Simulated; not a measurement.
# C₂H₆FInS: one molecule under many settings

How do the results and run time of C₂H₆FInS respond when the settings are drawn wide?

Program: an electronic-structure code, Gaussian basis. Level of theory: the settings change from run to run. These are calculated values, not measurements.

**1. The geometry**

An earlier PBE0-D4 in a triple-zeta def2 set relaxation fixed the geometry. In takes a core potential in def2 sets; no spin-orbit term is included.

11 atoms, charge 0, spin multiplicity 1.

Atoms are counted from 1 here; the program's logs count them from 0.

Bond lengths: C1–S2 1.822 Å, C1–H6 1.090 Å, C1–H7 1.089 Å, C1–H8 1.089 Å, S2–In3 2.365 Å, In3–C4 2.132 Å, In3–F5 1.961 Å, C4–H9 1.090 Å, C4–H10 1.089 Å, C4–H11 1.090 Å. Angles: S2–C1–H6 106.2°, S2–C1–H7 112.0°, S2–C1–H8 111.9°, H6–C1–H7 108.3°, H6–C1–H8 108.3°, H7–C1–H8 109.9°, C1–S2–In3 101.9°, S2–In3–C4 135.2°, S2–In3–F5 109.2°, C4–In3–F5 115.6°, In3–C4–H9 110.0°, In3–C4–H10 108.5°, In3–C4–H11 109.7°, H9–C4–H10 109.9°, H9–C4–H11 109.0°, H10–C4–H11 109.8°.

**2. RPA/ANO-RCC-VTZP**

The input, in.yaml:

```yaml
crystal:
  periodic: [false, false, false]
  atoms:
    - {symbol: C, position_ang: [-1.600226, 0.375953, 1.542177]}
    - {symbol: S, position_ang: [-0.869671, 1.833451, 0.728289]}
    - {symbol: In, position_ang: [0.702161, 0.839810, -0.733116]}
    - {symbol: C, position_ang: [1.300425, -1.156855, -1.181317]}
    - {symbol: F, position_ang: [1.632474, 2.246135, -1.733409]}
    - {symbol: H, position_ang: [-2.351989, 0.757451, 2.233228]}
    - {symbol: H, position_ang: [-2.093420, -0.284083, 0.829777]}
    - {symbol: H, position_ang: [-0.861077, -0.183330, 2.114266]}
    - {symbol: H, position_ang: [1.616794, -1.664476, -0.270289]}
    - {symbol: H, position_ang: [2.125975, -1.118867, -1.890401]}
    - {symbol: H, position_ang: [0.463854, -1.701988, -1.618605]}
basis:
  gaussian: {orbitals: ANO-RCC-VTZP}
hamiltonian: {xc: {name: PBE}}
correlation: {method: rpa}
```

Started as:

```
$ dft run in.yaml --threads 4 --pin off --events-out ev --progress --plain --max-ram 10444MiB
```

Log:

```text
Functional definition: PBE
  name "PBE"
  cite "Perdew, Burke & Ernzerhof, Phys. Rev. Lett. 77, 3865 (1996) doi:10.1103/PhysRevLett.77.3865"
  parent pbe
  parameter kappa = 0.804
  parameter beta = 0.06672455060314922
  exchange = pbe_x(kappa = kappa, mu = beta*pi^2/3)
  correlation = pbe_c(beta = beta)
1778 factors; integrals over basis functions are off by at most 1.0e-3 eV
mean field evaluation 1: about -175748.5298 eV, gradient 9.6e1 eV
mean field evaluation 2: about -175748.5265 eV, gradient 9.6e1 eV
mean field evaluation 4: about -175762.2057 eV, gradient 5.7e1 eV
mean field evaluation 8: about -175768.3869 eV, gradient 8.1e-1 eV
mean field evaluation 16: about -175768.3879 eV, gradient 2.3e-3 eV
mean field evaluation 32: about -175659.6395 eV, gradient 1.7e2 eV
mean field -175768.38793293 eV, -6459.3691164429 hartree, gradient 1.7e-6 eV, S^2 0.000000; 2 other end points of the search recorded, 0 dependent functions left out
26 core orbitals not correlated: weight in the atoms' cores, before any rotation towards them, 1.000 or more for the frozen orbitals, at most 0.000 for the correlated occupied ones
reference -175668.06865824 eV, -6455.6824510966 hartree; 20, 20 occupied and 230, 230 virtual orbitals, 1778 factors
Total energy: -175720.20747950 eV, -6457.5985174372 hartree
Relativity: scalar
```

Run time: 14 s. Hardware: 4 threads of Intel Xeon 6975P-C, shared host; peak memory 1.2 GiB.

**3. BHLYP/def2-mTZVPP**

Set apart from the defaults: multiplicity 3, restricted open-shell orbitals, D3(BJ) with three-body dispersion.

in.yaml, as its differences from that of step 2:

```diff
@@ -15,4 +15,5 @@
 basis:
-  gaussian: {orbitals: ANO-RCC-VTZP}
-hamiltonian: {xc: {name: PBE}}
-correlation: {method: rpa}
+  gaussian: {orbitals: def2-mTZVPP}
+magnetization: {spin_polarized: false, initial_magnetization: 2}
+hamiltonian: {xc: {name: BHLYP}, dispersion: d3bjatm}
+output: {forces: true}
```

Same command.

Log:

```text
Functional definition: BHLYP
  name "BHLYP"
  cite "Becke, J. Chem. Phys. 98, 1372 (1993) doi:10.1063/1.464304"
  cite "Becke, Phys. Rev. A 38, 3098 (1988) doi:10.1103/PhysRevA.38.3098"
  cite "Lee, Yang & Parr, Phys. Rev. B 37, 785 (1988) doi:10.1103/PhysRevB.37.785"
  parameter a = 0.5
  exchange = (1 - a)*b88_x + a*exact_x
  correlation = lyp_c
1530 factors; integrals over basis functions are off by at most 9.4e-4 eV
mean field evaluation 1: about -20883.7968 eV, gradient 6.3e1 eV
mean field evaluation 2: about -20883.8370 eV, gradient 6.3e1 eV
mean field evaluation 4: about -20890.0602 eV, gradient 3.2e1 eV
mean field evaluation 8: about -20892.4769 eV, gradient 7.1e-1 eV
mean field evaluation 16: about -20892.4823 eV, gradient 5.8e-3 eV
mean field evaluation 32: about -20892.4823 eV, gradient 5.7e-5 eV
mean field evaluation 64: about -20892.3665 eV, gradient 9.7e-1 eV
mean field evaluation 96: about -20892.1004 eV, gradient 1.2e-1 eV
mean field -20892.48228769 eV, -767.7845626393 hartree, gradient 6.8e-7 eV, S^2 2.000000; 8 other end points of the search recorded, 0 dependent functions left out
the calculation of the forces begins
reference -20892.48250746 eV, -767.7845707158 hartree; 33, 31 occupied and 122, 124 virtual orbitals, 1530 factors
Total energy: -20892.84550376 eV, -767.7979105840 hartree
Atom 0 at    -1.600226     0.375953     1.542177 Å, force    -0.635070     0.441168     0.567112 eV/Å
Atom 1 at    -0.869671     1.833451     0.728289 Å, force    -3.421755     1.856279     3.214126 eV/Å
Atom 2 at     0.702161     0.839810    -0.733116 Å, force     2.271852    -1.753412    -2.108715 eV/Å
Atom 3 at     1.300425    -1.156855    -1.181317 Å, force     0.554191    -1.314872    -0.440627 eV/Å
Atom 4 at     1.632474     2.246135    -1.733409 Å, force     0.438580     0.751131    -0.473588 eV/Å
Atom 5 at    -2.351989     0.757451     2.233228 Å, force     0.227265    -0.175829    -0.198890 eV/Å
Atom 6 at    -2.093420    -0.284083     0.829777 Å, force     0.362440     0.153920    -0.163591 eV/Å
Atom 7 at    -0.861077    -0.183330     2.114266 Å, force     0.162619     0.140506    -0.362785 eV/Å
Atom 8 at     1.616794    -1.664476    -0.270289 Å, force    -0.023240     0.023431    -0.142873 eV/Å
Atom 9 at     2.125975    -1.118867    -1.890401 Å, force    -0.067909    -0.147842     0.066029 eV/Å
Atom 10 at     0.463854    -1.701988    -1.618605 Å, force     0.131026     0.025520     0.043800 eV/Å
Dipole moment:    -0.984982    -0.396392     0.989383 e Å
```

Wall time 15 s (4 threads of Intel Xeon 6975P-C, shared host); peak memory 0.59 GiB.

Largest force 5.048 eV/Å, dipole 6.97 D.

**4. BHLYP/def2-TZVPP**

This run has atoms shaken by 0.03 Å.

The input, in.yaml:

```yaml
crystal:
  periodic: [false, false, false]
  atoms:
    - {symbol: C, position_ang: [-1.590991, 0.386928, 1.539570]}
    - {symbol: S, position_ang: [-0.861399, 1.845034, 0.680683]}
    - {symbol: In, position_ang: [0.692346, 0.902142, -0.715670]}
    - {symbol: C, position_ang: [1.311222, -1.156952, -1.121777]}
    - {symbol: F, position_ang: [1.676667, 2.236209, -1.737154]}
    - {symbol: H, position_ang: [-2.382012, 0.709382, 2.201290]}
    - {symbol: H, position_ang: [-2.110571, -0.319926, 0.810510]}
    - {symbol: H, position_ang: [-0.809996, -0.180563, 2.091969]}
    - {symbol: H, position_ang: [1.578752, -1.659838, -0.283091]}
    - {symbol: H, position_ang: [2.102551, -1.117689, -1.943666]}
    - {symbol: H, position_ang: [0.487051, -1.708008, -1.569375]}
basis:
  gaussian: {orbitals: def2-TZVPP}
hamiltonian: {xc: {name: BHLYP}}
```

Launched as before.

Log:

```text
Functional definition: BHLYP
  name "BHLYP"
  cite "Becke, J. Chem. Phys. 98, 1372 (1993) doi:10.1063/1.464304"
  cite "Becke, Phys. Rev. A 38, 3098 (1988) doi:10.1103/PhysRevA.38.3098"
  cite "Lee, Yang & Parr, Phys. Rev. B 37, 785 (1988) doi:10.1103/PhysRevB.37.785"
  parameter a = 0.5
  exchange = (1 - a)*b88_x + a*exact_x
  correlation = lyp_c
1831 factors; their error is unknown
mean field evaluation 1: about -20888.7488 eV, gradient 6.5e1 eV
mean field evaluation 2: about -20886.5668 eV, gradient 7.6e1 eV
mean field evaluation 4: about -20897.1120 eV, gradient 3.0e0 eV
mean field evaluation 8: about -20897.1339 eV, gradient 6.3e-2 eV
mean field evaluation 16: about -20897.2648 eV, gradient 2.0e-4 eV
mean field -20897.26482286 eV, -767.9603175654 hartree, gradient 5.9e-5 eV, S^2 0.000000; 0 other end points of the search recorded, 0 dependent functions left out
reference -20897.26504004 eV, -767.9603255466 hartree; 32, 32 occupied and 237, 237 virtual orbitals, 1831 factors
Total energy: -20897.26504004 eV, -767.9603255466 hartree
```

Run time: 1.9 s. Hardware: 4 threads of Intel Xeon 6975P-C, shared host; peak memory 0.62 GiB.

**5. rPW86-PBE/ANO-RCC-VTZP**

This run has coordinates scaled by 0.96, a grid of angular degree 47, high accuracy.

The input, in.yaml:

```yaml
crystal:
  periodic: [false, false, false]
  atoms:
    - {symbol: C, position_ang: [-1.536217, 0.360915, 1.480490]}
    - {symbol: S, position_ang: [-0.834884, 1.760113, 0.699158]}
    - {symbol: In, position_ang: [0.674075, 0.806217, -0.703792]}
    - {symbol: C, position_ang: [1.248408, -1.110580, -1.134064]}
    - {symbol: F, position_ang: [1.567175, 2.156290, -1.664073]}
    - {symbol: H, position_ang: [-2.257909, 0.727153, 2.143899]}
    - {symbol: H, position_ang: [-2.009683, -0.272720, 0.796586]}
    - {symbol: H, position_ang: [-0.826634, -0.175996, 2.029696]}
    - {symbol: H, position_ang: [1.552122, -1.597897, -0.259477]}
    - {symbol: H, position_ang: [2.040936, -1.074113, -1.814785]}
    - {symbol: H, position_ang: [0.445300, -1.633908, -1.553861]}
basis:
  gaussian: {orbitals: ANO-RCC-VTZP, final_grid: {core_spheres: 20, valence_spheres: 16, degree: 47}}
hamiltonian: {xc: {name: rPW86-PBE}}
accuracy: high
```

Same command.

Log:

```text
Functional definition: rPW86-PBE
  name "rPW86-PBE"
  cite "Murray, Lee & Langreth, J. Chem. Theory Comput. 5, 2754 (2009) doi:10.1021/ct900365q"
  cite "Perdew, Burke & Ernzerhof, Phys. Rev. Lett. 77, 3865 (1996) doi:10.1103/PhysRevLett.77.3865"
  parent pbe
  exchange = rpw86_x
  correlation = pbe_c
5263 factors; integrals over basis functions are off by at most 4.8e-9 eV
mean field evaluation 1: about -175825.9794 eV, gradient 1.1e2 eV
mean field evaluation 2: about -175763.4534 eV, gradient 2.0e2 eV
mean field evaluation 4: about -175848.0409 eV, gradient 2.1e1 eV
mean field evaluation 8: about -175848.8584 eV, gradient 7.0e-1 eV
mean field evaluation 16: about -175848.8634 eV, gradient 2.4e-4 eV
mean field -175848.86338684 eV, -6462.3265348258 hartree, gradient 3.5e-8 eV, S^2 0.000000; 0 other end points of the search recorded, 0 dependent functions left out
reference -175848.86341465 eV, -6462.3265358476 hartree; 46, 46 occupied and 230, 230 virtual orbitals, 5263 factors
Total energy: -175848.86341465 eV, -6462.3265358476 hartree
Relativity: scalar
```

Wall time 71 s (4 threads of Intel Xeon 6975P-C, shared host); peak memory 2.7 GiB.

**6. wB97/x2c-TZVPPall**

Set apart from the defaults: charge +1, multiplicity 2, atoms shaken by 0.15 Å.

The input, in.yaml:

```yaml
crystal:
  periodic: [false, false, false]
  atoms:
    - {symbol: C, position_ang: [-1.799179, 0.148855, 1.804999]}
    - {symbol: S, position_ang: [-0.898264, 1.817913, 0.570228]}
    - {symbol: In, position_ang: [0.860662, 0.825373, -0.677145]}
    - {symbol: C, position_ang: [1.165243, -1.035459, -1.413067]}
    - {symbol: F, position_ang: [1.561820, 2.315544, -1.706014]}
    - {symbol: H, position_ang: [-2.634985, 0.616856, 2.232534]}
    - {symbol: H, position_ang: [-1.963887, 0.010285, 0.369191]}
    - {symbol: H, position_ang: [-1.101887, -0.024938, 2.082038]}
    - {symbol: H, position_ang: [1.696682, -1.570359, -0.482393]}
    - {symbol: H, position_ang: [2.264934, -1.151823, -1.751144]}
    - {symbol: H, position_ang: [0.220212, -1.790950, -1.712515]}
basis:
  gaussian: {orbitals: x2c-TZVPPall}
total_charge: 1
magnetization: {spin_polarized: true, initial_magnetization: 1}
hamiltonian: {xc: {name: wB97}}
```

The command is unchanged.

Log:

```text
Functional definition: wB97
  name "wB97"
  cite "Chai & Head-Gordon, J. Chem. Phys. 128, 084106 (2008) doi:10.1063/1.2834918"
  cite "Becke, J. Chem. Phys. 107, 8554 (1997) doi:10.1063/1.475007"
  parameter omega = 0.4/bohr
  parameter cx1 = 1.13116
  parameter cx2 = -2.74915
  parameter cx3 = 12.0900
  parameter cx4 = -5.71642
  parameter css1 = -2.55352
  parameter css2 = 11.8926
  parameter css3 = -26.9452
  parameter css4 = 17.0927
  parameter cos1 = 3.99051
  parameter cos2 = -17.0066
  parameter cos3 = 1.07292
  parameter cos4 = 8.88211
  # The coefficients of nought are those of the uniform gas.
  exchange = spin_sum(e_x_unif_sr(omega)*poly(b97_u_x, 1, cx1, cx2, cx3, cx4)) + exact_x_lr(omega)
  correlation = spin_sum(e_c_pw_same_spin*poly(b97_u_same, 1, css1, css2, css3, css4))
      + integral(e_c_pw_opposite_spin*poly(b97_u_opposite, 1, cos1, cos2, cos3, cos4))
1715 factors; their error is unknown
463 factors; integrals over basis functions are off by at most 2.5e-5 eV
mean field evaluation 1: about -175777.9634 eV, gradient 5.7e1 eV
mean field evaluation 2: about -175742.6187 eV, gradient 1.1e2 eV
mean field evaluation 4: about -175789.5539 eV, gradient 6.6e0 eV
mean field evaluation 8: about -175789.8260 eV, gradient 1.8e-1 eV
mean field evaluation 16: about -175789.7945 eV, gradient 1.1e-2 eV
mean field evaluation 32: about -175789.7945 eV, gradient 2.9e-4 eV
mean field -175789.79451068 eV, -6460.1557936651 hartree, gradient 3.7e-5 eV, S^2 0.765446; 4 other end points of the search recorded, 0 dependent functions left out
reference -175789.79449852 eV, -6460.1557932183 hartree; 46, 45 occupied and 233, 234 virtual orbitals, 1715 factors
Total energy: -175789.79449852 eV, -6460.1557932183 hartree
Relativity: scalar
```

Wall time 23 s (4 threads of Intel Xeon 6975P-C, shared host); peak memory 1.6 GiB.

⟨S²⟩ 0.765.

**7. revPBE/def2-mTZVPP**

Set apart from the defaults: unrestricted orbitals, density fitting with def2-universal-jkfit, D3(BJ) with three-body dispersion.

The input, in.yaml:

```yaml
crystal:
  periodic: [false, false, false]
  atoms:
    - {symbol: C, position_ang: [-1.600226, 0.375953, 1.542177]}
    - {symbol: S, position_ang: [-0.869671, 1.833451, 0.728289]}
    - {symbol: In, position_ang: [0.702161, 0.839810, -0.733116]}
    - {symbol: C, position_ang: [1.300425, -1.156855, -1.181317]}
    - {symbol: F, position_ang: [1.632474, 2.246135, -1.733409]}
    - {symbol: H, position_ang: [-2.351989, 0.757451, 2.233228]}
    - {symbol: H, position_ang: [-2.093420, -0.284083, 0.829777]}
    - {symbol: H, position_ang: [-0.861077, -0.183330, 2.114266]}
    - {symbol: H, position_ang: [1.616794, -1.664476, -0.270289]}
    - {symbol: H, position_ang: [2.125975, -1.118867, -1.890401]}
    - {symbol: H, position_ang: [0.463854, -1.701988, -1.618605]}
basis:
  gaussian: {orbitals: def2-mTZVPP, fitting: {mean_field: def2-universal-jkfit}}
magnetization: {spin_polarized: true, initial_magnetization: 0}
hamiltonian: {xc: {name: revPBE}, dispersion: d3bjatm}
output: {forces: true}
```

Same command.

Log:

```text
Functional definition: revPBE
  name "revPBE"
  cite "Zhang & Yang, Phys. Rev. Lett. 80, 890 (1998) doi:10.1103/PhysRevLett.80.890"
  cite "Perdew, Burke & Ernzerhof, Phys. Rev. Lett. 77, 3865 (1996) doi:10.1103/PhysRevLett.77.3865"
  parameter kappa = 1.245
  parameter beta = 0.06672455060314922
  exchange = pbe_x(kappa = kappa, mu = beta*pi^2/3)
  correlation = pbe_c(beta = beta)
681 factors; integrals over basis functions are off by at most 1.6e0 eV
mean field evaluation 1: about -20883.7159 eV, gradient 6.1e1 eV
mean field evaluation 2: about -20820.0727 eV, gradient 1.4e2 eV
mean field evaluation 4: about -20899.3214 eV, gradient 9.3e0 eV
mean field evaluation 8: about -20899.6689 eV, gradient 1.5e-1 eV
mean field evaluation 16: about -20899.6702 eV, gradient 2.2e-5 eV
mean field -20899.67023550 eV, -768.0487148495 hartree, gradient 2.2e-5 eV, S^2 0.000000; 0 other end points of the search recorded, 0 dependent functions left out
the calculation of the forces begins
reference -20899.67031642 eV, -768.0487178233 hartree; 32, 32 occupied and 123, 123 virtual orbitals, 681 factors
Total energy: -20900.20113324 eV, -768.0682249813 hartree
Atom 0 at    -1.600226     0.375953     1.542177 Å, force    -0.139659    -0.291802     0.156909 eV/Å
Atom 1 at    -0.869671     1.833451     0.728289 Å, force    -0.100126     0.771070     0.042398 eV/Å
Atom 2 at     0.702161     0.839810    -0.733116 Å, force    -0.207079    -0.444632     0.234547 eV/Å
Atom 3 at     1.300425    -1.156855    -1.181317 Å, force     0.034111    -0.206125    -0.020950 eV/Å
Atom 4 at     1.632474     2.246135    -1.733409 Å, force     0.469553     0.718675    -0.505813 eV/Å
Atom 5 at    -2.351989     0.757451     2.233228 Å, force    -0.200957     0.082573     0.186635 eV/Å
Atom 6 at    -2.093420    -0.284083     0.829777 Å, force    -0.135863    -0.183100    -0.178056 eV/Å
Atom 7 at    -0.861077    -0.183330     2.114266 Å, force     0.185474    -0.157374     0.156900 eV/Å
Atom 8 at     1.616794    -1.664476    -0.270289 Å, force     0.088842    -0.144043     0.237559 eV/Å
Atom 9 at     2.125975    -1.118867    -1.890401 Å, force     0.221551     0.009346    -0.190250 eV/Å
Atom 10 at     0.463854    -1.701988    -1.618605 Å, force    -0.215847    -0.154587    -0.119879 eV/Å
Dipole moment:    -0.249444    -0.871933     0.301296 e Å
```

Wall time 1.2 s (4 threads of Intel Xeon 6975P-C, shared host).

Largest force 0.996 eV/Å, dipole 4.59 D, ⟨S²⟩ 0.000.

**8. B97M-V/def2-mTZVPP**

in.yaml, as its differences from that of step 7:

```diff
@@ -15,5 +15,3 @@
 basis:
-  gaussian: {orbitals: def2-mTZVPP, fitting: {mean_field: def2-universal-jkfit}}
-magnetization: {spin_polarized: true, initial_magnetization: 0}
-hamiltonian: {xc: {name: revPBE}, dispersion: d3bjatm}
-output: {forces: true}
+  gaussian: {orbitals: def2-mTZVPP}
+hamiltonian: {xc: {name: B97M-V}}
```

The command is unchanged.

Log:

```text
Functional definition: B97M-V
  name "B97M-V"
  cite "Mardirossian & Head-Gordon, J. Chem. Phys. 142, 074111 (2015) doi:10.1063/1.4907719"
  cite "Becke, J. Chem. Phys. 107, 8554 (1997) doi:10.1063/1.475007"
  cite "Vydrov & Van Voorhis, J. Chem. Phys. 133, 244103 (2010) doi:10.1063/1.3521275"
  # Of w^i u^j: cxij and so on, Table III.
  parameter cx00 = 1.000
  parameter cx01 = 1.308
  parameter cx02 = 1.901
  parameter cx10 = 0.416
  parameter cx11 = 3.070
  parameter css00 = 1.000
  parameter css02 = -1.855
  parameter css10 = -5.668
  parameter css32 = -20.497
  parameter css42 = -20.364
  parameter cos00 = 1.000
  parameter cos01 = 1.573
  parameter cos03 = -6.298
  parameter cos10 = 2.535
  parameter cos32 = -6.427
  parameter b = 6.0
  parameter c = 0.01
  gx(w, u) = cx00 + cx01*u + cx02*u^2 + (cx10 + cx11*u)*w
  gss(w, u) = css00 + css02*u^2 + css10*w + (css32*w^3 + css42*w^4)*u^2
  gos(w, u) = cos00 + cos01*u + cos03*u^3 + cos10*w + cos32*w^3*u^2
  exchange = spin_sum(e_x_unif_s*gx(b97_w, b97_u_x))
  correlation = spin_sum(e_c_pw_mod_same_spin*gss(b97_w, b97_u_same))
      + integral(e_c_pw_mod_opposite_spin*gos(b97_w_opposite, b97_u_opposite)) + vv10(b, c)
1480 factors; their error is unknown
mean field evaluation 1: about -20885.2090 eV, gradient 7.7e1 eV
mean field evaluation 2: about -20845.7312 eV, gradient 1.6e2 eV
mean field evaluation 4: about -20898.0113 eV, gradient 1.0e1 eV
mean field evaluation 8: about -20898.2223 eV, gradient 9.4e-2 eV
mean field evaluation 16: about -20898.1989 eV, gradient 9.0e-5 eV
mean field -20898.19893518 eV, -767.9946455599 hartree, gradient 2.6e-5 eV, S^2 0.000000; 0 other end points of the search recorded, 0 dependent functions left out
reference -20898.19902606 eV, -767.9946488995 hartree; 32, 32 occupied and 123, 123 virtual orbitals, 1480 factors
Total energy: -20898.19902606 eV, -767.9946488995 hartree
```

Run time: 2.8 s. Hardware: 4 threads of Intel Xeon 6975P-C, shared host; peak memory 0.32 GiB.

(Continued in part 2 of 2.)
